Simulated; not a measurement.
**C₂H₇BrSi: Born-Oppenheimer dynamics**

Aim: follow C₂H₇BrSi for 50 steps at constant energy (500 K) and see how far bonds stretch and how energy moves between motion and potential.

Method: BLYP/6-31G*; program: unnamed code, Gaussian basis.

### Step 1. Structure used throughout

The structure was relaxed beforehand with PBE0-D4 in a triple-zeta def2 set.

SMILES `CC([SiH3])Br`, 11 atoms, charge 0, spin multiplicity 1.

Atoms are counted from 1 here; the program's logs count them from 0.

Bond lengths: C1–C2 1.513 Å, C1–H5 1.092 Å, C1–H6 1.095 Å, C1–H7 1.092 Å, C2–Si3 1.887 Å, C2–Br4 1.965 Å, C2–H8 1.091 Å, Si3–H9 1.491 Å, Si3–H10 1.484 Å, Si3–H11 1.483 Å. Angles: C2–C1–H5 111.4°, C2–C1–H6 109.4°, C2–C1–H7 111.5°, H5–C1–H6 108.1°, H5–C1–H7 108.2°, H6–C1–H7 108.2°, C1–C2–Si3 114.7°, C1–C2–Br4 110.3°, C1–C2–H8 110.9°, Si3–C2–Br4 106.3°, Si3–C2–H8 110.2°, Br4–C2–H8 103.9°, C2–Si3–H9 108.6°, C2–Si3–H10 108.9°, C2–Si3–H11 110.2°, H9–Si3–H10 109.2°, H9–Si3–H11 109.3°, H10–Si3–H11 110.5°.

### Step 2. Dynamics

The input, in.yaml:

```yaml
crystal:
  periodic: [false, false, false]
  atoms:
    - {symbol: C, position_ang: [-0.597208, 1.257714, -0.297342]}
    - {symbol: C, position_ang: [-0.557830, -0.252275, -0.214063]}
    - {symbol: Si, position_ang: [0.975916, -0.954151, 0.631173]}
    - {symbol: Br, position_ang: [-0.599654, -1.034442, -2.016301]}
    - {symbol: H, position_ang: [0.281124, 1.650787, -0.813133]}
    - {symbol: H, position_ang: [-0.614155, 1.677959, 0.713513]}
    - {symbol: H, position_ang: [-1.486664, 1.606181, -0.826009]}
    - {symbol: H, position_ang: [-1.460915, -0.639237, 0.260555]}
    - {symbol: H, position_ang: [1.038375, -0.422290, 2.022165]}
    - {symbol: H, position_ang: [2.180993, -0.512517, -0.113997]}
    - {symbol: H, position_ang: [0.905319, -2.434628, 0.674039]}
basis:
  gaussian: {orbitals: "6-31G*"}
hamiltonian: {xc: {name: BLYP}}
md: {timestep: 2 fs, n_steps: 50, ensemble: nve, temperature: 500, initial_velocities: maxwell_boltzmann, seed: 201}
```

Run with:

```
$ dft run in.yaml --threads 4 --pin off --events-out ev --progress --plain --max-ram 10444MiB
```

The log of the run:

```text
Functional definition: BLYP
  name "BLYP"
  cite "Becke, Phys. Rev. A 38, 3098 (1988) doi:10.1103/PhysRevA.38.3098"
  cite "Lee, Yang & Parr, Phys. Rev. B 37, 785 (1988) doi:10.1103/PhysRevB.37.785"
  parameter beta = 0.0042
  parameter a = 0.04918
  parameter b = 0.132
  parameter c = 0.2533
  parameter d = 0.349
  exchange = b88_x(beta = beta)
  correlation = lyp_c(a = a, b = b, c = c, d = d)
1206 factors; their error is unknown
mean field evaluation 1: about -80094.7467 eV, gradient 5.6e1 eV
mean field evaluation 2: about -80078.9399 eV, gradient 9.1e1 eV
mean field evaluation 4: about -80102.3078 eV, gradient 6.9e0 eV
mean field evaluation 8: about -80102.4152 eV, gradient 4.0e-2 eV
mean field evaluation 16: about -80102.3374 eV, gradient 1.4e-4 eV
mean field -80102.33735265 eV, -2943.7066023956 hartree, gradient 2.0e-5 eV, S^2 0.000000; 0 other end points of the search recorded, 0 dependent functions left out
the calculation of the forces begins
reference -80102.33767543 eV, -2943.7066142574 hartree; 34, 34 occupied and 64, 64 virtual orbitals, 1206 factors
md step     0: t =     0.00 fs  T =   500.0 K  F+E_penalty+E_count = -80102.33735265 eV  E_kin = 0.581670 eV  conserved = -80101.75568266 eV  (27 SCF iters)
these checks for a lower state are left out or cut short: starts, cluster_reference, orbital_swaps, neighbouring_geometries, increment
1206 factors; their error is unknown
mean field -80102.20926911 eV, -2943.7018954121 hartree, gradient 8.6e-6 eV, S^2 0.000000; 0 other end points of the search recorded, 0 dependent functions left out
the calculation of the forces begins
reference -80102.20958960 eV, -2943.7019071902 hartree; 34, 34 occupied and 64, 64 virtual orbitals, 1206 factors
md step     1: t =     2.00 fs  T =   413.5 K  F+E_penalty+E_count = -80102.20926911 eV  E_kin = 0.481066 eV  conserved = -80101.72820288 eV  (30 SCF iters)
these checks for a lower state are left out or cut short: starts, cluster_reference, orbital_swaps, neighbouring_geometries, increment
1206 factors; their error is unknown
mean field evaluation 32: about -80102.1370 eV, gradient 8.8e-6 eV
mean field -80102.13695726 eV, -2943.6992380007 hartree, gradient 8.8e-6 eV, S^2 0.000000; 0 other end points of the search recorded, 0 dependent functions left out
the calculation of the forces begins
reference -80102.13727807 eV, -2943.6992497902 hartree; 34, 34 occupied and 64, 64 virtual orbitals, 1206 factors
md step     2: t =     4.00 fs  T =   333.7 K  F+E_penalty+E_count = -80102.13695726 eV  E_kin = 0.388218 eV  conserved = -80101.74873974 eV  (29 SCF iters)
[... from here on, the SCF cycles and remarks between the steps are left out ...]
md step     3: t =     6.00 fs  T =   200.4 K  F+E_penalty+E_count = -80101.96257435 eV  E_kin = 0.233103 eV  conserved = -80101.72947133 eV  (30 SCF iters)
md step     4: t =     8.00 fs  T =   146.4 K  F+E_penalty+E_count = -80101.89552578 eV  E_kin = 0.170304 eV  conserved = -80101.72522164 eV  (31 SCF iters)
md step     5: t =    10.00 fs  T =   214.7 K  F+E_penalty+E_count = -80101.99568180 eV  E_kin = 0.249747 eV  conserved = -80101.74593519 eV  (31 SCF iters)
md step     6: t =    12.00 fs  T =   249.5 K  F+E_penalty+E_count = -80102.01787827 eV  E_kin = 0.290233 eV  conserved = -80101.72764498 eV  (30 SCF iters)
md step     7: t =    14.00 fs  T =   339.3 K  F+E_penalty+E_count = -80102.13988453 eV  E_kin = 0.394716 eV  conserved = -80101.74516862 eV  (31 SCF iters)
md step     8: t =    16.00 fs  T =   392.6 K  F+E_penalty+E_count = -80102.19888754 eV  E_kin = 0.456779 eV  conserved = -80101.74210807 eV  (31 SCF iters)
md step     9: t =    18.00 fs  T =   394.0 K  F+E_penalty+E_count = -80102.19054230 eV  E_kin = 0.458333 eV  conserved = -80101.73220895 eV  (31 SCF iters)
md step    10: t =    20.00 fs  T =   424.7 K  F+E_penalty+E_count = -80102.24108140 eV  E_kin = 0.494093 eV  conserved = -80101.74698860 eV  (31 SCF iters)
md step    11: t =    22.00 fs  T =   372.9 K  F+E_penalty+E_count = -80102.17133060 eV  E_kin = 0.433795 eV  conserved = -80101.73753583 eV  (30 SCF iters)
md step    12: t =    24.00 fs  T =   317.6 K  F+E_penalty+E_count = -80102.10633546 eV  E_kin = 0.369441 eV  conserved = -80101.73689473 eV  (31 SCF iters)
md step    13: t =    26.00 fs  T =   274.0 K  F+E_penalty+E_count = -80102.06211511 eV  E_kin = 0.318809 eV  conserved = -80101.74330620 eV  (30 SCF iters)
md step    14: t =    28.00 fs  T =   198.3 K  F+E_penalty+E_count = -80101.95723955 eV  E_kin = 0.230728 eV  conserved = -80101.72651116 eV  (30 SCF iters)
md step    15: t =    30.00 fs  T =   224.7 K  F+E_penalty+E_count = -80101.99895466 eV  E_kin = 0.261365 eV  conserved = -80101.73758971 eV  (31 SCF iters)
md step    16: t =    32.00 fs  T =   256.6 K  F+E_penalty+E_count = -80102.04290727 eV  E_kin = 0.298557 eV  conserved = -80101.74435062 eV  (30 SCF iters)
md step    17: t =    34.00 fs  T =   257.9 K  F+E_penalty+E_count = -80102.03244511 eV  E_kin = 0.300017 eV  conserved = -80101.73242792 eV  (30 SCF iters)
md step    18: t =    36.00 fs  T =   277.5 K  F+E_penalty+E_count = -80102.06992899 eV  E_kin = 0.322769 eV  conserved = -80101.74716018 eV  (31 SCF iters)
md step    19: t =    38.00 fs  T =   231.7 K  F+E_penalty+E_count = -80102.00050498 eV  E_kin = 0.269552 eV  conserved = -80101.73095252 eV  (32 SCF iters)
md step    20: t =    40.00 fs  T =   240.8 K  F+E_penalty+E_count = -80102.01474628 eV  E_kin = 0.280075 eV  conserved = -80101.73467125 eV  (31 SCF iters)
md step    21: t =    42.00 fs  T =   268.2 K  F+E_penalty+E_count = -80102.06044642 eV  E_kin = 0.312022 eV  conserved = -80101.74842395 eV  (30 SCF iters)
md step    22: t =    44.00 fs  T =   236.7 K  F+E_penalty+E_count = -80102.00161176 eV  E_kin = 0.275389 eV  conserved = -80101.72622300 eV  (31 SCF iters)
md step    23: t =    46.00 fs  T =   267.3 K  F+E_penalty+E_count = -80102.05487168 eV  E_kin = 0.310999 eV  conserved = -80101.74387317 eV  (31 SCF iters)
md step    24: t =    48.00 fs  T =   272.7 K  F+E_penalty+E_count = -80102.05259716 eV  E_kin = 0.317272 eV  conserved = -80101.73532563 eV  (31 SCF iters)
md step    25: t =    50.00 fs  T =   295.9 K  F+E_penalty+E_count = -80102.07609285 eV  E_kin = 0.344183 eV  conserved = -80101.73190941 eV  (31 SCF iters)
md step    26: t =    52.00 fs  T =   357.2 K  F+E_penalty+E_count = -80102.16333475 eV  E_kin = 0.415549 eV  conserved = -80101.74778537 eV  (30 SCF iters)
md step    27: t =    54.00 fs  T =   343.7 K  F+E_penalty+E_count = -80102.13413668 eV  E_kin = 0.399787 eV  conserved = -80101.73434982 eV  (30 SCF iters)
md step    28: t =    56.00 fs  T =   318.2 K  F+E_penalty+E_count = -80102.11514134 eV  E_kin = 0.370223 eV  conserved = -80101.74491792 eV  (30 SCF iters)
md step    29: t =    58.00 fs  T =   234.5 K  F+E_penalty+E_count = -80102.01327264 eV  E_kin = 0.272811 eV  conserved = -80101.74046149 eV  (32 SCF iters)
md step    30: t =    60.00 fs  T =   130.1 K  F+E_penalty+E_count = -80101.87791086 eV  E_kin = 0.151357 eV  conserved = -80101.72655411 eV  (30 SCF iters)
md step    31: t =    62.00 fs  T =   130.0 K  F+E_penalty+E_count = -80101.88905115 eV  E_kin = 0.151272 eV  conserved = -80101.73777874 eV  (31 SCF iters)
md step    32: t =    64.00 fs  T =   152.8 K  F+E_penalty+E_count = -80101.91388099 eV  E_kin = 0.177754 eV  conserved = -80101.73612709 eV  (30 SCF iters)
md step    33: t =    66.00 fs  T =   195.8 K  F+E_penalty+E_count = -80101.96432798 eV  E_kin = 0.227735 eV  conserved = -80101.73659267 eV  (31 SCF iters)
md step    34: t =    68.00 fs  T =   254.2 K  F+E_penalty+E_count = -80102.03891489 eV  E_kin = 0.295666 eV  conserved = -80101.74324865 eV  (31 SCF iters)
md step    35: t =    70.00 fs  T =   274.6 K  F+E_penalty+E_count = -80102.05303914 eV  E_kin = 0.319462 eV  conserved = -80101.73357753 eV  (30 SCF iters)
md step    36: t =    72.00 fs  T =   320.1 K  F+E_penalty+E_count = -80102.11301836 eV  E_kin = 0.372394 eV  conserved = -80101.74062411 eV  (30 SCF iters)
md step    37: t =    74.00 fs  T =   332.4 K  F+E_penalty+E_count = -80102.12941610 eV  E_kin = 0.386686 eV  conserved = -80101.74273017 eV  (29 SCF iters)
md step    38: t =    76.00 fs  T =   295.6 K  F+E_penalty+E_count = -80102.08326337 eV  E_kin = 0.343855 eV  conserved = -80101.73940843 eV  (30 SCF iters)
md step    39: t =    78.00 fs  T =   243.5 K  F+E_penalty+E_count = -80102.02522657 eV  E_kin = 0.283325 eV  conserved = -80101.74190186 eV  (30 SCF iters)
md step    40: t =    80.00 fs  T =   156.6 K  F+E_penalty+E_count = -80101.91592415 eV  E_kin = 0.182122 eV  conserved = -80101.73380238 eV  (30 SCF iters)
md step    41: t =    82.00 fs  T =   118.8 K  F+E_penalty+E_count = -80101.86813528 eV  E_kin = 0.138235 eV  conserved = -80101.72990069 eV  (30 SCF iters)
md step    42: t =    84.00 fs  T =   161.6 K  F+E_penalty+E_count = -80101.92746547 eV  E_kin = 0.187971 eV  conserved = -80101.73949493 eV  (31 SCF iters)
md step    43: t =    86.00 fs  T =   217.4 K  F+E_penalty+E_count = -80101.98905777 eV  E_kin = 0.252953 eV  conserved = -80101.73610488 eV  (30 SCF iters)
md step    44: t =    88.00 fs  T =   283.2 K  F+E_penalty+E_count = -80102.07056390 eV  E_kin = 0.329484 eV  conserved = -80101.74107978 eV  (30 SCF iters)
md step    45: t =    90.00 fs  T =   301.8 K  F+E_penalty+E_count = -80102.09387773 eV  E_kin = 0.351126 eV  conserved = -80101.74275183 eV  (30 SCF iters)
md step    46: t =    92.00 fs  T =   271.4 K  F+E_penalty+E_count = -80102.04906739 eV  E_kin = 0.315713 eV  conserved = -80101.73335462 eV  (30 SCF iters)
md step    47: t =    94.00 fs  T =   261.6 K  F+E_penalty+E_count = -80102.04412327 eV  E_kin = 0.304370 eV  conserved = -80101.73975332 eV  (31 SCF iters)
md step    48: t =    96.00 fs  T =   252.1 K  F+E_penalty+E_count = -80102.02812614 eV  E_kin = 0.293232 eV  conserved = -80101.73489396 eV  (30 SCF iters)
md step    49: t =    98.00 fs  T =   260.0 K  F+E_penalty+E_count = -80102.03918247 eV  E_kin = 0.302523 eV  conserved = -80101.73665987 eV  (31 SCF iters)
these checks for a lower state are left out or cut short: starts, cluster_reference, orbital_swaps, neighbouring_geometries, increment
1206 factors; their error is unknown
mean field -80102.05831333 eV, -2943.6963478897 hartree, gradient 9.9e-6 eV, S^2 0.000000; 0 other end points of the search recorded, 0 dependent functions left out
the calculation of the forces begins
reference -80102.05864126 eV, -2943.6963599408 hartree; 34, 34 occupied and 64, 64 virtual orbitals, 1206 factors
1206 factors; their error is unknown
mean field evaluation 416: about -80101.9895 eV, gradient 8.0e0 eV
mean field -80102.05831333 eV, -2943.6963478897 hartree, gradient 2.9e-5 eV, S^2 0.000000; 1 other end points of the search recorded, 0 dependent functions left out
the calculation of the forces begins
reference -80102.05864126 eV, -2943.6963599408 hartree; 34, 34 occupied and 64, 64 virtual orbitals, 1206 factors
md step    50: t =   100.00 fs  T =   271.2 K  F+E_penalty+E_count = -80102.05831333 eV  E_kin = 0.315448 eV  conserved = -80101.74286484 eV  (29 SCF iters)
Total energy: -80102.05864126 eV, -2943.6963599408 hartree
Atom 0 at    -0.632609     1.235971    -0.251517 Å, force     1.002911     0.043212    -0.613893 eV/Å
Atom 1 at    -0.543907    -0.302089    -0.133890 Å, force    -0.040326    -0.155180    -0.288541 eV/Å
Atom 2 at     1.054153    -0.960279     0.766726 Å, force    -0.465709     0.912658     0.485868 eV/Å
Atom 3 at    -0.625497    -1.025894    -2.093398 Å, force     0.028314    -0.095167     0.495686 eV/Å
Atom 4 at     0.289494     1.705370    -0.736838 Å, force    -0.824405    -0.658971     0.481612 eV/Å
Atom 5 at    -0.713544     1.658027     0.747142 Å, force    -0.089919     0.263097     0.538557 eV/Å
Atom 6 at    -1.493244     1.556552    -0.846961 Å, force    -0.247766    -0.009375    -0.046455 eV/Å
Atom 7 at    -1.444457    -0.762293     0.340743 Å, force     0.291705     0.406617    -0.353519 eV/Å
Atom 8 at     1.521887     0.173746     1.632162 Å, force    -0.008571     0.112321    -0.015810 eV/Å
Atom 9 at     2.147302    -1.097064    -0.235871 Å, force     0.030056    -0.618328     0.106053 eV/Å
Atom 10 at     0.661263    -1.962309     1.850087 Å, force     0.323711    -0.200882    -0.789559 eV/Å
Dipole moment:    -0.007910     0.149764     0.380416 e Å
```

Wall time 39 s (4 threads of Intel Xeon Platinum 8488C, shared host); peak memory 0.5 GiB.

### Step 3. Frames and traces

One row in 4; energies are counted from the first frame:

```
time (fs)  T (K)  potential (meV)  conserved (meV)  C2–Si3 (Å)
      0.0    500              0.0             0.00       1.887
      8.0    146            441.8            30.46       1.789
     16.0    393            138.5            13.57       1.873
     24.0    318            231.0            18.79       1.996
     32.0    257            294.4            11.33       2.040
     40.0    241            322.6            21.01       2.027
     48.0    273            284.8            20.36       1.971
     56.0    318            222.2            10.76       1.874
     64.0    153            423.5            19.56       1.848
     72.0    320            224.3            15.06       1.931
     80.0    157            421.4            21.88       2.004
     88.0    283            266.8            14.60       2.020
     96.0    252            309.2            20.79       1.984
```

Positions (Å) and forces (eV/Å) at 100.0 fs:

```xyz
11

C    -0.633    1.236   -0.252    1.003    0.043   -0.614
C    -0.544   -0.302   -0.134   -0.040   -0.155   -0.289
Si    1.054   -0.960    0.767   -0.466    0.913    0.486
Br   -0.625   -1.026   -2.093    0.028   -0.095    0.496
H     0.289    1.705   -0.737   -0.824   -0.659    0.482
H    -0.714    1.658    0.747   -0.090    0.263    0.539
H    -1.493    1.557   -0.847   -0.248   -0.009   -0.046
H    -1.444   -0.762    0.341    0.292    0.407   -0.354
H     1.522    0.174    1.632   -0.009    0.112   -0.016
H     2.147   -1.097   -0.236    0.030   -0.618    0.106
H     0.661   -1.962    1.850    0.324   -0.201   -0.790
```

### Step 4. What came out

```
                              quantity                          value
                                length             50 steps of 2.0 fs
     temperature, first and last frame                     500, 271 K
              temperature, second half  mean 247 K, from 119 to 357 K
                swing of the potential                        469 meV
largest change of the conserved energy                      30.46 meV
                       range of C2–Si3               1.789 to 2.040 Å
```

In words: The conserved energy moves by 30.46 meV, 6.5 % of the potential's swing. C2–Si3 swings most, by 0.25 Å; no bond breaks. A run of 100 fs gives no averages.
